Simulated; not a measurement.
Debugging a formation energy from the elements of Ca3Y and its elements (unnamed code through its Python package).

Script `ca3y.py`:
```python
"""Is Ca3Y bound against its elements, after relaxing cells and atoms."""

from collections import Counter
import warnings

import dft as az
import numpy as np

PHASES = {
    "Ca3Y": (
        [[5.412807, 0.0, 0.0], [0.0, 5.412807, 0.0], [0.0, 0.0, 5.412807]],
        [
            ("Ca", [0.0, 0.5, 0.5]),
            ("Ca", [0.5, 0.0, 0.5]),
            ("Ca", [0.5, 0.5, 0.0]),
            ("Y", [0.0, 0.0, 0.0]),
        ],
    ),
    "Ca": (
        [[0.0, 2.7942, 2.7942], [2.7942, 0.0, 2.7942], [2.7942, 2.7942, 0.0]],
        [
            ("Ca", [0.0, 0.0, 0.0]),
        ],
    ),
    "Y": (
        [[3.6474, 0.0, 0.0], [-1.8237, 3.158741, 0.0], [0.0, 0.0, 5.7306]],
        [
            ("Y", [1 / 3, 2 / 3, 0.25]),
            ("Y", [2 / 3, 1 / 3, 0.75]),
        ],
    ),
}


def build(vectors, sites):
    crystal = az.Crystal(lattice=az.Lattice.of(vectors))
    for symbol, position in sites:
        crystal = crystal.atom(symbol, position)
    return crystal


def ground_state(name, crystal):
    calc = crystal.calculation()
    calc = calc.basis(510)
    calc = calc.functional("pbesol")
    calc = calc.kpoints(spacing=0.15)
    calc = calc.occupations("fermi_dirac", width=0.05)
    calc = calc.relax()
    calc = calc.elastic("clamped_ion")
    calc = calc.stress()
    calc = calc.relax(force_tolerance=0.01, max_steps=30, cell=True)
    return calc.run()


def counts(outcome):
    return Counter(site.symbol for site in outcome.lattice.sites)

def formation_energy(outcome, mu):
    n = counts(outcome)
    return (outcome.report["energy_sigma0_ev"] - sum(k * mu[element] for element, k in n.items())) / sum(n.values())


def volume_per_atom(outcome):
    return abs(np.linalg.det(outcome.lattice.cell_ang)) / len(outcome.lattice.sites)

warnings.simplefilter("ignore", az.DeckWarning)

phases = {name: build(*cell) for name, cell in PHASES.items()}

done = {}
for name, crystal in phases.items():
    done[name] = ground_state(name, crystal)
    print(f"{name}: {done[name].report['energy_sigma0_ev']:.4f} eV, {len(done[name].lattice.sites)} atoms")

# chemical potentials of the elements at zero temperature
references = {"Ca": "Ca", "Y": "Y"}
mu = {element: done[name].report["energy_sigma0_ev"] / len(done[name].lattice.sites) for element, name in references.items()}

target = done["Ca3Y"]
heat = formation_energy(target, mu)
for element, value in mu.items():
    print(f"mu({element}) = {value:.4f} eV from {references[element]}, {volume_per_atom(done[references[element]]):.2f} A^3/atom")
print(f"formation energy of Ca3Y: {heat:.4f} eV/atom = {96.4853 * heat:.1f} kJ/mol of atoms")
```

Output of `python ca3y.py`:
```text
Traceback (most recent call last):
  File "ca3y.py", line 72, in <module>
    done[name] = ground_state(name, crystal)
                 ~~~~~~~~~~~~^^^^^^^^^^^^^^^
  File "ca3y.py", line 49, in ground_state
    calc = calc.elastic("clamped_ion")
  ...
dft.errors.InputError: .elastic: this is already a relax run, and a run has one kind. Branch from the calculation before .relax(…) to get a elastic run with the same settings
```
(Library frames cut from the traceback.)

Why does it end like this?

The fault: two kinds of run are asked of one calculation. The change:

Script `ca3y.py`:
```python
"""Is Ca3Y bound against its elements, after relaxing cells and atoms."""

from collections import Counter
import warnings

import dft as az
import numpy as np

PHASES = {
    "Ca3Y": (
        [[5.412807, 0.0, 0.0], [0.0, 5.412807, 0.0], [0.0, 0.0, 5.412807]],
        [
            ("Ca", [0.0, 0.5, 0.5]),
            ("Ca", [0.5, 0.0, 0.5]),
            ("Ca", [0.5, 0.5, 0.0]),
            ("Y", [0.0, 0.0, 0.0]),
        ],
    ),
    "Ca": (
        [[0.0, 2.7942, 2.7942], [2.7942, 0.0, 2.7942], [2.7942, 2.7942, 0.0]],
        [
            ("Ca", [0.0, 0.0, 0.0]),
        ],
    ),
    "Y": (
        [[3.6474, 0.0, 0.0], [-1.8237, 3.158741, 0.0], [0.0, 0.0, 5.7306]],
        [
            ("Y", [1 / 3, 2 / 3, 0.25]),
            ("Y", [2 / 3, 1 / 3, 0.75]),
        ],
    ),
}


def build(vectors, sites):
    crystal = az.Crystal(lattice=az.Lattice.of(vectors))
    for symbol, position in sites:
        crystal = crystal.atom(symbol, position)
    return crystal


def ground_state(name, crystal):
    calc = crystal.calculation()
    calc = calc.basis(510)
    calc = calc.functional("pbesol")
    calc = calc.kpoints(spacing=0.15)
    calc = calc.occupations("fermi_dirac", width=0.05)
    calc = calc.stress()
    calc = calc.relax(force_tolerance=0.01, max_steps=30, cell=True)
    return calc.run()


def counts(outcome):
    return Counter(site.symbol for site in outcome.lattice.sites)

def formation_energy(outcome, mu):
    n = counts(outcome)
    return (outcome.report["energy_sigma0_ev"] - sum(k * mu[element] for element, k in n.items())) / sum(n.values())


def volume_per_atom(outcome):
    return abs(np.linalg.det(outcome.lattice.cell_ang)) / len(outcome.lattice.sites)

warnings.simplefilter("ignore", az.DeckWarning)

phases = {name: build(*cell) for name, cell in PHASES.items()}

done = {}
for name, crystal in phases.items():
    done[name] = ground_state(name, crystal)
    print(f"{name}: {done[name].report['energy_sigma0_ev']:.4f} eV, {len(done[name].lattice.sites)} atoms")

# chemical potentials of the elements at zero temperature
references = {"Ca": "Ca", "Y": "Y"}
mu = {element: done[name].report["energy_sigma0_ev"] / len(done[name].lattice.sites) for element, name in references.items()}

target = done["Ca3Y"]
heat = formation_energy(target, mu)
for element, value in mu.items():
    print(f"mu({element}) = {value:.4f} eV from {references[element]}, {volume_per_atom(done[references[element]]):.2f} A^3/atom")
print(f"formation energy of Ca3Y: {heat:.4f} eV/atom = {96.4853 * heat:.1f} kJ/mol of atoms")
```

With that change:

```console
$ python ca3y.py
Ca3Y: -9175.7116 eV, 4 atoms
Ca: -1793.7319 eV, 1 atoms
Y: -7590.1466 eV, 2 atoms
mu(Ca) = -1793.7319 eV from Ca, 40.57 A^3/atom
mu(Y) = -3795.0733 eV from Y, 31.31 A^3/atom
formation energy of Ca3Y: 0.1393 eV/atom = 13.4 kJ/mol of atoms
```

Total energies depend on the potentials; only differences at equal settings carry meaning. The cells come from databases of deposited and of computed structures, and not all need be stable phases. The compound is the structure given, not necessarily its lowest; energies are at zero temperature, with no correction for gases. A semilocal functional's error on such energies is often 0.05 to 0.1 eV an atom, and 0.1 to 0.3 eV against gases such as O2 or F2. Run time: 52 s on 1 thread of Arm Neoverse V2 (shared host), peak memory 0.55 GiB.
